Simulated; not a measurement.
# Si on a GaN(100) slab cut from the P6_3mc phase: a line through an energy map

One line of a two-coordinate grid on Si on a GaN(100) slab cut from the P6_3mc phase (8 atoms of substrate and one adsorbate in a 1 × 1 cell): position of Si9 along the second surface vector, from above N8 is varied, at position of Si9 along the first surface vector, from above N8 = 0.167.

The COD entry's cell or inner coordinates are ideal or old and differ from later refinements, so a difference from it is no clean test against experiment.

Computed with an electronic-structure code (DFT PBE, scalar-relativistic, plane waves, PAW, unless a step's input says otherwise).

2 further runs of the same task are left out: 2 set aside as unsound or not needed.

## (1) The starting structure

Symmetry: P1, No. 1, triclinic system. Conventional cell: a = 3.219 Å, b = 5.243 Å, c = 19.191 Å, α = 90.00°, β = 90.00°, γ = 90.00°. Ga (site symmetry 1) has 3 N at 1.97 to 1.98 Å as nearest neighbours. Around N (site symmetry 1) lie 3 Ga at 1.97 to 1.98 Å. Around Ga (site symmetry 1) lie 4 N at 1.97 to 2.08 Å. Around N (site symmetry 1) lie 4 Ga at 1.97 to 2.12 Å. Ga (site symmetry 1) is surrounded by 4 N at 1.90 to 2.12 Å. N (site symmetry 1) has 4 Ga at 1.90 to 2.08 Å as nearest neighbours. Ga (site symmetry 1) has 3 N at 1.83 to 1.90 Å as nearest neighbours. N (site symmetry 1) is surrounded by 3 Ga at 1.83 to 1.90 Å and 1 Si at 1.92 Å. Only part of the 9 independent sites is listed.

Coordinates:

```
Ga N Si
1.0
     3.21865    0.00000    0.00000
     0.00000    5.24349    0.00000
     0.00000    0.00000   19.19108
Ga N Si
4 4 1
Cartesian
  0.0000 0.0045 4.0000
  1.6093 2.6263 4.9291
  1.6093 5.2008 6.9283
  0.0000 2.4242 7.4789
  0.0000 3.2726 4.0000
  1.6093 0.6509 4.9291
  1.6093 3.2585 6.9142
  0.0000 0.6057 7.6911
  0.5364 0.6057 9.5326
```

This is the geometry of the first run shown, built on a cell relaxed beforehand with the same method.

## (2) What is varied

Atoms count from 1 in the order of the input.

Si is moved over the surface cell; relaxed at each place: the height of the adsorbate's atoms; substrate rigid; the origin of the map has the adsorbate above N8.

- position of Si9 along the first surface vector, from above N8: 6 values from 0.000 to 0.833, periodic
- position of Si9 along the second surface vector, from above N8: 6 values from 0.000 to 0.833, periodic

Relaxed at each point: the height of the adsorbate's atoms; substrate rigid. Points are written as (first, second).

The two vectors of the plane (Å): (3.219, 0.000, 0.000); (0.000, 5.244, 0.000).

## (3) Point (1/6, 0/6) of the map's two axes

Contents of input.yaml:

```yaml
crystal:
  lattice:
    - [3.2186527183, 0.0, 0.0]
    - [0.0, 5.2434880756, 0.0]
    - [0.0, 0.0, 19.1910778357]
  atoms:
    - { symbol: Ga, position: [0.0, 0.0008659247, 0.20843019] }
    - { symbol: "N", position: [0.0, 0.6241340753, 0.20843019] }
    - { symbol: Ga, position: [0.5, 0.5008659247, 0.2568456576] }
    - { symbol: "N", position: [0.5, 0.1241340753, 0.2568456576] }
    - { symbol: Ga, position: [0.5, 0.9918618151, 0.3610150165] }
    - { symbol: "N", position: [0.5, 0.6214454689, 0.3602829978] }
    - { symbol: Ga, position: [0.0, 0.4623164221, 0.3897090822] }
    - { symbol: "N", position: [0.0, 0.115521964, 0.4007632037] }
    - { symbol: Si, position: [0.1666666667, 0.115521964, 0.4967182971], spin: 2.0 }
basis:
  ecutwfc: 420
kpoints:
  mp_grid: { grid: [8, 5, 1] }
hamiltonian:
  xc: pbe
  pseudopotentials: { kind: paw, paw: { folder: soft_1 } }
scf:
  occupations: { method: gaussian, width: 0.05 }
output:
  forces: true
  eigenvalues: true
  populations: true
magnetization:
  spin_polarized: true
relax:
  adjacent_minimum: "off"
  f_tol: 0.025
  max_steps: 16
  constraints: [{ sites: [0, 1, 2, 3, 4, 5, 6, 7] }, { sites: [8], fix: xy }]
efield:
  axis: 3
  dipole_correction: true
  ramp_width: 0.04
```

On the command line:

```
$ dft run input.yaml --threads 4 --pin off --max-ram 12288MiB --backend cpu --events-out ev --progress --plain --runs-dir out
```

The program printed:

```text
Warning: RAYON_NUM_THREADS=4 ignored (pool sized by the plan → 4); use --threads N
Engine: dft, x86_64-unknown-linux-gnu
Pseudopotentials: kind: paw
Pseudopotential: Ga, paw, valence charge 13, recommended cutoff 420 eV (normal), <dir>
Pseudopotential: N, paw, valence charge 5, recommended cutoff 420 eV (normal), <dir>
Pseudopotential: Si, paw, valence charge 4, recommended cutoff 420 eV (normal), <dir>
Functional definition: PBE
  parameter kappa = 0.804
  parameter beta = 0.06672455060314922
  exchange = pbe_x(kappa = kappa, mu = beta*pi^2/3)
  correlation = pbe_c(beta = beta)
Crystal: 9 atoms, lattice volume = 323.887 Å³
Basis set: ecut = 420 eV, 6387 PW (Γ), exchange–correlation on 48×72×270 points (8 copies of the dense FFT grid, shifted against one another)
Bands: 48, of which v1, the nominal top of the filled ones, is band 38 counted from 1 (37 counted from 0)
Symmetry: 1 space group operations
k-points: 21 of 40 (time reversal used)
Non-local potential: Ga, projectors of the file, l = 0: 2, l = 1: 2, l = 2: 3, l = 3: 1
Non-local potential: N, projectors of the file, l = 0: 2, l = 1: 2, l = 2: 1
Non-local potential: Si, projectors of the file, l = 0: 2, l = 1: 2, l = 2: 1
PAW form: soft (Blöchl's): semilocal exchange-correlation on the pseudo side does not see the compensation charge
PAW one-centre angular grid: Ga, 590 points (default); XC on 64 Gauss nodes
PAW one-centre angular grid: N, 110 points (default); XC on 64 Gauss nodes
PAW one-centre angular grid: Si, 110 points (default); XC on 64 Gauss nodes
Initial density: superposition of atomic densities (neutral atoms: chi_scale 0, normalization atom)
Starting moments: Σ|m| = 2 μB on 1 of 9 sites
Initial wavefunctions: pseudopotential atomic-orbital guess
Functional: x = pbe(κ = 0.804, μ = 0.2195149727645171), c = pbe(β = 0.06672455060314922)
SCF iter   1: F=—  HF=-17310.742953 eV  |F-HF|=—  |Δ(HF+E_count)|=         —  Δρ=4.70e-2 (↑4.70e-2 ↓4.63e-2)  dr2=3.86e1  dr2_m=1.96e-1  M=0.786 μB ∫|m|=0.854 μB  β_m=0.30  ethr=3.10e-3  p=-0.000 e·Å  D=-4.53e-7 V/Å  ΔV_dip=0.00 eV  dr2_dipole=1.62e0  V_vac-E_F(+/−)=5.77/5.77 eV  ⟨swp⟩=7.6  Hψ=9178  notcnv=0  defer=2
efield: sawtooth ramp at fractional position 0.8326 (placed from the atoms, in the widest stretch of the axis that holds none; the zero of the levels goes with the place), width 0.0400; the density the first Hamiltonian is built on has a dipole p = -0.000 e·Å; the dipole correction subtracts the counter field D = -4.53e-7 V/Å, which shifts the + side's vacuum level by +0.00 eV against the − side's; the planar-averaged density in the ramp window peaks in size at 5.3e-6 e/Å³
preconditioner: auto → LDOS  [metal: Δε(μ)=0.024 eV  Ē_g=14.883 eV  σ=0.050 eV  W_gap=0.26  n_scr=44 (ndim 8)  ℏωp=18.0 eV  f_vac=0.553  D(μ)=3.05/eV (n_scr^D=12)]
spin=Collinear: LDOS preconditioning applied to the charge; magnetization (m = ρ↑ − ρ↓) channel mixes plain (no charge-response kernel on spin).
SCF iter   2: F=—  HF=-17305.061240 eV  |F-HF|=—  |Δ(HF+E_count)|=    5.68e0  Δρ=2.85e-2 (↑2.85e-2 ↓2.75e-2)  dr2=1.51e1  dr2_m=9.93e-2  M=0.899 μB ∫|m|=0.924 μB  β_m=0.30  ethr=3.10e-3  p=0.020 e·Å  D=1.13e-2 V/Å  ΔV_dip=-0.22 eV  dr2_dipole=5.92e-1  V_vac-E_F(+/−)=5.33/5.55 eV  ⟨swp⟩=2.9  Hψ=4340  notcnv=0  defer=170  κ⁻¹=1.0e0(r=1)
SCF iter   3: F=—  HF=-17302.171442 eV  |F-HF|=—  |Δ(HF+E_count)|=    2.89e0  Δρ=1.17e-2 (↑1.17e-2 ↓1.12e-2)  dr2=2.17e0  dr2_m=4.93e-2  M=0.857 μB ∫|m|=0.882 μB  β_m=0.30  ethr=3.10e-3  p=0.047 e·Å  D=2.64e-2 V/Å  ΔV_dip=-0.51 eV  dr2_dipole=2.91e-4  V_vac-E_F(+/−)=4.69/5.20 eV  ⟨swp⟩=3.2  Hψ=4338  notcnv=0  defer=186  κ⁻¹=1.3e-2(r=2)
SCF iter   4: F=—  HF=-17301.887146 eV  |F-HF|=—  |Δ(HF+E_count)|=   2.84e-1  Δρ=6.11e-3 (↑5.27e-3 ↓6.11e-3)  dr2=5.09e-1  dr2_m=4.37e-2  M=0.691 μB ∫|m|=0.716 μB  β_m=0.30  ethr=2.85e-3  p=0.041 e·Å  D=2.31e-2 V/Å  ΔV_dip=-0.44 eV  dr2_dipole=1.03e-1  V_vac-E_F(+/−)=4.48/4.92 eV  ⟨swp⟩=2.5  Hψ=2683  notcnv=0  defer=190  κ⁻¹=2.6e-3(r=3)
SCF iter   5: F=—  HF=-17301.866053 eV  |F-HF|=—  |Δ(HF+E_count)|=   2.11e-2  Δρ=4.55e-3 (↑3.56e-3 ↓4.55e-3)  dr2=1.78e-1  dr2_m=3.00e-2  M=0.585 μB ∫|m|=0.611 μB  β_m=0.30  ethr=6.70e-4  p=0.005 e·Å  D=3.01e-3 V/Å  ΔV_dip=-0.06 eV  dr2_dipole=4.00e-2  V_vac-E_F(+/−)=4.51/4.56 eV  ⟨swp⟩=2.3  Hψ=2399  notcnv=0  defer=188  κ⁻¹=2.5e-3(r=4)
SCF iter   6: F=—  HF=-17301.883761 eV  |F-HF|=—  |Δ(HF+E_count)|=   1.77e-2  Δρ=3.17e-3 (↑2.75e-3 ↓3.17e-3)  dr2=5.21e-2  dr2_m=1.92e-2  M=0.482 μB ∫|m|=0.531 μB  β_m=0.30  ethr=2.34e-4  p=-0.029 e·Å  D=-1.61e-2 V/Å  ΔV_dip=0.31 eV  dr2_dipole=1.74e-4  V_vac-E_F(+/−)=4.56/4.25 eV  ⟨swp⟩=2.9  Hψ=2539  notcnv=0  defer=188  κ⁻¹=4.1e-4(r=5)
SCF iter   7: F=—  HF=-17301.901190 eV  |F-HF|=—  |Δ(HF+E_count)|=   1.74e-2  Δρ=2.41e-3 (↑2.10e-3 ↓2.41e-3)  dr2=2.13e-2  dr2_m=1.23e-2  M=0.424 μB ∫|m|=0.472 μB  β_m=0.30  ethr=6.86e-5  p=-0.034 e·Å  D=-1.87e-2 V/Å  ΔV_dip=0.36 eV  dr2_dipole=8.92e-4  V_vac-E_F(+/−)=4.56/4.20 eV  ⟨swp⟩=2.0  Hψ=2704  notcnv=0  defer=190  κ⁻¹=1.3e-4(r=6)
SCF iter   8: F=—  HF=-17301.914893 eV  |F-HF|=—  |Δ(HF+E_count)|=   1.37e-2  Δρ=1.73e-3 (↑1.70e-3 ↓1.73e-3)  dr2=5.36e-3  dr2_m=7.92e-3  M=0.370 μB ∫|m|=0.429 μB  β_m=0.67  ethr=2.81e-5  p=-0.044 e·Å  D=-2.48e-2 V/Å  ΔV_dip=0.48 eV  dr2_dipole=1.50e-4  V_vac-E_F(+/−)=4.60/4.13 eV  ⟨swp⟩=2.2  Hψ=2883  notcnv=0  defer=193
Mixer restart at iter 8: flushing history
spin-set hold released at iteration 8 (site moments contracting): the magnetisation degrees of freedom join the quasi-Newton model from the next iteration; the mixer history was flushed
SCF iter   9: F=—  HF=-17301.932974 eV  |F-HF|=—  |Δ(HF+E_count)|=   1.81e-2  Δρ=1.03e-3 (↑1.00e-3 ↓1.03e-3)  dr2=2.84e-3  dr2_m=2.65e-3  M=0.298 μB ∫|m|=0.358 μB  β_m=0.52  ethr=7.06e-6  p=-0.045 e·Å  D=-2.51e-2 V/Å  ΔV_dip=0.48 eV  dr2_dipole=2.12e-6  V_vac-E_F(+/−)=4.61/4.13 eV  ⟨swp⟩=2.1  Hψ=3122  notcnv=0  defer=191
density mixer auto → msr1: a metal under ldos (density of states about μ 0.55 of a free-electron gas's, 44 screened modes)
SCF iter  10: F=—  HF=-17301.942859 eV  |F-HF|=—  |Δ(HF+E_count)|=   9.88e-3  Δρ=3.95e-4 (↑3.59e-4 ↓3.95e-4)  dr2=1.19e-3  dr2_m=3.16e-4  M=0.220 μB ∫|m|=0.273 μB  β_m=0.74  ethr=3.73e-6  p=-0.047 e·Å  D=-2.63e-2 V/Å  ΔV_dip=0.50 eV  dr2_dipole=8.67e-5  V_vac-E_F(+/−)=4.63/4.12 eV  ⟨swp⟩=2.8  Hψ=4024  notcnv=0  defer=190
SCF iter  11: F=—  HF=-17301.943974 eV  |F-HF|=—  |Δ(HF+E_count)|=   1.12e-3  Δρ=1.99e-4 (↑1.87e-4 ↓1.99e-4)  dr2=1.83e-4  dr2_m=9.09e-5  M=0.211 μB ∫|m|=0.253 μB  β_m=0.87  ethr=1.56e-6  p=-0.048 e·Å  D=-2.67e-2 V/Å  ΔV_dip=0.51 eV  dr2_dipole=1.40e-5  V_vac-E_F(+/−)=4.64/4.12 eV  ⟨swp⟩=2.3  Hψ=2596  notcnv=0  defer=186
SCF iter  12: F=—  HF=-17301.944403 eV  |F-HF|=—  |Δ(HF+E_count)|=   4.29e-4  Δρ=7.54e-5 (↑7.34e-5 ↓7.54e-5)  dr2=4.77e-5  dr2_m=8.33e-6  M=0.209 μB ∫|m|=0.243 μB  β_m=0.79  ethr=2.40e-7  p=-0.048 e·Å  D=-2.69e-2 V/Å  ΔV_dip=0.52 eV  dr2_dipole=5.12e-7  V_vac-E_F(+/−)=4.64/4.13 eV  ⟨swp⟩=3.0  Hψ=3922  notcnv=0  defer=186
SCF iter  13: F=—  HF=-17301.944428 eV  |F-HF|=—  |Δ(HF+E_count)|=   2.59e-5  Δρ=3.28e-5 (↑3.28e-5 ↓3.14e-5)  dr2=6.02e-6  dr2_m=2.16e-6  M=0.208 μB ∫|m|=0.240 μB  β_m=0.77  ethr=2.06e-8  p=-0.048 e·Å  D=-2.69e-2 V/Å  ΔV_dip=0.52 eV  dr2_dipole=3.65e-7  V_vac-E_F(+/−)=4.64/4.13 eV  ⟨swp⟩=17.3  Hψ=12165  notcnv=0
SCF iter  14: F=—  HF=-17301.944437 eV  |F-HF|=—  |Δ(HF+E_count)|=   8.37e-6  Δρ=1.35e-5 (↑1.30e-5 ↓1.35e-5)  dr2=7.67e-7  dr2_m=3.84e-7  M=0.207 μB ∫|m|=0.238 μB  β_m=0.77  ethr=7.92e-9  p=-0.048 e·Å  D=-2.70e-2 V/Å  ΔV_dip=0.52 eV  dr2_dipole=6.49e-8  V_vac-E_F(+/−)=4.64/4.13 eV  ⟨swp⟩=7.3  Hψ=8586  notcnv=0
SCF iter  15: F=—  HF=-17301.944438 eV  |F-HF|=—  |Δ(HF+E_count)|=   1.52e-6  Δρ=6.54e-6 (↑6.54e-6 ↓6.26e-6)  dr2=1.83e-7  dr2_m=9.68e-8  M=0.207 μB ∫|m|=0.238 μB  β_m=0.83  ethr=1.01e-9  p=-0.048 e·Å  D=-2.69e-2 V/Å  ΔV_dip=0.52 eV  dr2_dipole=2.20e-8  V_vac-E_F(+/−)=4.64/4.13 eV  ⟨swp⟩=6.6  Hψ=7091  notcnv=0
SCF iter  16: F=—  HF=-17301.944439 eV  |F-HF|=—  |Δ(HF+E_count)|=   5.25e-7  Δρ=3.91e-6 (↑3.34e-6 ↓3.91e-6)  dr2=5.88e-8  dr2_m=3.06e-8  M=0.207 μB ∫|m|=0.237 μB  β_m=0.86  ethr=2.41e-10  p=-0.048 e·Å  D=-2.69e-2 V/Å  ΔV_dip=0.52 eV  dr2_dipole=7.31e-9  V_vac-E_F(+/−)=4.64/4.13 eV  ⟨swp⟩=5.7  Hψ=5760  notcnv=0
SCF iter  17: F=-17301.944439 eV  HF=-17301.944439 eV  |F-HF|=2.36e-8  |Δ(HF+E_count)|=   2.18e-7  Δρ=1.91e-6 (↑1.70e-6 ↓1.91e-6)  dr2=6.90e-9  dr2_m=8.73e-9  M=0.207 μB ∫|m|=0.237 μB  ethr=7.74e-11  p=-0.048 e·Å  D=-2.69e-2 V/Å  ΔV_dip=0.52 eV  dr2_dipole=6.58e-10  V_vac-E_F(+/−)=4.64/4.13 eV  ⟨swp⟩=5.0  Hψ=5217  notcnv=0
SCF 1 converged in 17 iterations: F = -17301.944439 eV  dr2 = 6.90e-9
relax step   1: F+E_penalty+E_count = -17301.94443913 eV  Δ(F+E_penalty+E_count) = +0.000e0 eV  max|allowed force component| = 7.112e-1 eV/Å  Δτ_max = 0.0000 Å  (17 SCF iters, dr2 threshold 1.56e-5 eV, accepted)
[... 16 lines left out ...]
relax step   2: F+E_penalty+E_count = -17301.95971454 eV  Δ(F+E_penalty+E_count) = -1.528e-2 eV  max|allowed force component| = 4.761e-1 eV/Å  Δτ_max = 0.0258 Å  (6 SCF iters, dr2 threshold 3.16e-5 eV, accepted)
[... 13 lines left out ...]
relax step   3: F+E_penalty+E_count = -17301.97407977 eV  Δ(F+E_penalty+E_count) = -1.437e-2 eV  max|allowed force component| = 2.401e-2 eV/Å  Δτ_max = 0.0596 Å  (7 SCF iters, dr2 threshold 1.42e-5 eV, accepted)
[... 14 lines left out ...]
relax step   4: F+E_penalty+E_count = -17301.97408002 eV  Δ(F+E_penalty+E_count) = -2.514e-7 eV  max|allowed force component| = 2.478e-2 eV/Å  Δτ_max = 0.0000 Å  (6 SCF iters, accepted)
SCF converged after 6 iterations
Stability not checked: this state was not tested for a lower state beside it, because the mixer in use, unlike msr1, does not test its closes by its own steps (another_mixer; see scf.mixing.algorithm and scf.lower_state_search)
Magnetization: 0.2122 μB (38.1061 up, 37.8939 down)
Absolute magnetization: 0.2407 μB (∫|ρ↑−ρ↓|, with the PAW one-centre terms)
Spin contamination: 0.0040 ħ² per cell (⟨S²⟩ above its minimum at these occupations)
Per-site moments (μB) at R_I (Å): [(-0.0006428038609419407, 0.8115895999515108), (0.0013053539205413157, 0.8115895999515107), (0.0004604437038536069, 0.8115895999515107), (-0.0017566436098537847, 0.8115895999515108), (0.0006091656009756332, 0.7818205411118825), (0.005442016405932609, 0.7832121363845274), (0.004544623742489782, 0.7551823963173897), (0.012324026177269864, 0.7551823963173897), (0.02416137922132016, 0.8250508736519245)]
Free energy (F): -17301.974080 eV
Harris-Foulkes:  -17301.974080 eV  (|F-HF|=3.64e-10)
Internal energy: -17301.973314 eV  (E = F + TS)
E sigma→0 (E₀):  -17301.973697 eV
Entropy (-TS):   -0.000766 eV (-0.085 meV/atom)
Fermi energy:    0.833650 eV
Dipole field:    D = -0.022458 V/Å  (p = -0.040199 e·Å, saw-weighted, corrected)
Work function:   Φ+ = 4.5651 eV   Φ− = 4.1341 eV
Levels:          The Fermi level and band energies are counted from a zero that moves with the ramp; work functions are not
--- Per-component energies (eV) ---
  E_band       = -805.266633
  E_kinetic    = 989.806919
  E_local      = -54643.206886  (includes V_loc(G=0)·N_el)
  E_nonlocal   = -199.501874
  E_hartree    = 27672.241060
  E_xc         = -540.020961
  E_vxc        = -563.237037  (∫ρ·V_xc dr)
  E_paw        = -9001.490418  (= ΣΔE_a)
  E_vpaw       = -1732.383447  (= ΣTr[D̂ρ^β])
  E_aug_tail   = 0.002741  (compensation charges beyond the density's cutoff)
  E_efield     = 0.000451  (sawtooth field / dipole correction)
  E_vefield    = -1.228042  (∫n·V_field dr)
  E_ewald      = 18420.195655
  E_smearing   = -0.000766  (= −TS)
  E_closure    = 0.000000  (closes the sum)
  Σ components = -17301.974080   (vs F -17301.974080, Δ=0.00e0)
--- Forces (eV/Å), atoms counted from 1 ---
  atom   1  Ga    -0.02730251    -1.66182448     1.30280616
  atom   2  N      0.00423295     0.45238601     0.86059688
  atom   3  Ga     0.00493850     1.00236865    -1.97958638
  atom   4  N      0.09338731     0.25485590     0.10754529
  atom   5  Ga     0.08868500    -1.00403779    -1.77200216
  atom   6  N      0.08839264    -0.23967914    -0.32052742
  atom   7  Ga    -0.03428687     1.87803550     1.14915158
  atom   8  N      0.88951846    -0.88557442     0.62721940
  atom   9  Si    -1.10756780     0.20346391     0.02478321
  max |Σ_I F_I| component: 1.34e-5 eV/Å
--- Band table (eV; the first three rows and the last of 42) ---
  k-point 0 ↑: bands = ["-17.4498", "-16.6242", "-15.8912", "-15.1424", "-15.0836", "-15.0556", "-15.0002", "-14.9925", "-14.9219", "-14.8398", "-14.7693", "-14.6652", "-14.5904", "-14.4811", "-14.3710", "-14.3056", "-14.2505", "-14.1342", "-13.7886", "-13.7813", "-13.6778", "-13.6644", "-13.0538", "-11.9667", "-8.0545", "-7.5671", "-6.3521", "-4.9987", "-4.5009", "-4.1454", "-3.0940", "-2.6764", "-2.3749", "-2.3035", "-1.6614", "-0.9060", "-0.4634", "0.0600", "0.8553", "1.6944", "2.4549", "3.7313", "4.3066", "4.4570", "4.6220", "4.9839", "5.3270", "5.8886"]
[... 3 lines left out ...]
--- Relaxed structure (4 steps of the walk, 4 accepted, 0 SCFs on fresh bases) ---
  F+E_penalty+E_count = -17301.97408002 eV   max|allowed force component| = 2.478e-2 eV/Å
  atoms:
    - { symbol: Ga, position: [0.0, 0.0008659247, 0.20843019000000002] }
    - { symbol: N, position: [0.0, 0.6241340753, 0.20843019000000002] }
    - { symbol: Ga, position: [0.5, 0.5008659247, 0.25684565760000005] }
    - { symbol: N, position: [0.5, 0.12413407530000001, 0.25684565760000005] }
    - { symbol: Ga, position: [0.5, 0.9918618151000002, 0.36101501650000006] }
    - { symbol: N, position: [0.5, 0.6214454689, 0.36028299780000006] }
    - { symbol: Ga, position: [0.0, 0.46231642210000007, 0.38970908220000006] }
    - { symbol: N, position: [0.0, 0.115521964, 0.40076320370000007] }
    - { symbol: Si, position: [0.16666666670000002, 0.115521964, 0.5011662565934474] }
--- Löwdin populations: 9 sites ---
  site symbol       q [e]    m [muB]
     0     Ga     12.2193    -0.0047
     1      N      5.7394     0.0019
     2     Ga     12.2761     0.0012
     3      N      5.7506    -0.0020
     4     Ga     12.2165     0.0016
     5      N      5.7605     0.0067
     6     Ga     12.2602     0.0525
     7      N      5.7568     0.0141
     8     Si      3.8134     0.1378
  spilling = 0.002725 (of n_electrons = 76.000000)
```

Run time: 62 s. Hardware: 4 threads of Intel Xeon Platinum 8488C (Sapphire Rapids), shared host; peak memory 1 GiB.

Step by step:

| step | energy from step 1 (eV/cell) | largest force component (eV/Å) |
| --- | --- | --- |
| 1 | 0.0000 | 0.7112 |
| 2 | -0.0153 | 0.4761 |
| 3 | -0.0296 | 0.0240 |
| 4 | -0.0296 | 0.0248 |

Step 1 is the start.

A dipole layer in the vacuum cancels the field that periodic copies would set up if the slab's two faces differ.

Atoms 1, 2, 3, 4, 5, 6, 7, 8 (counted from 1; the input counts from 0) are held at their places.

From the log: work function 4.57 eV (top face), 4.13 eV (bottom face); dipole along +c -0.040 e·Å per cell.

(Part 1 of 3 ends here.)
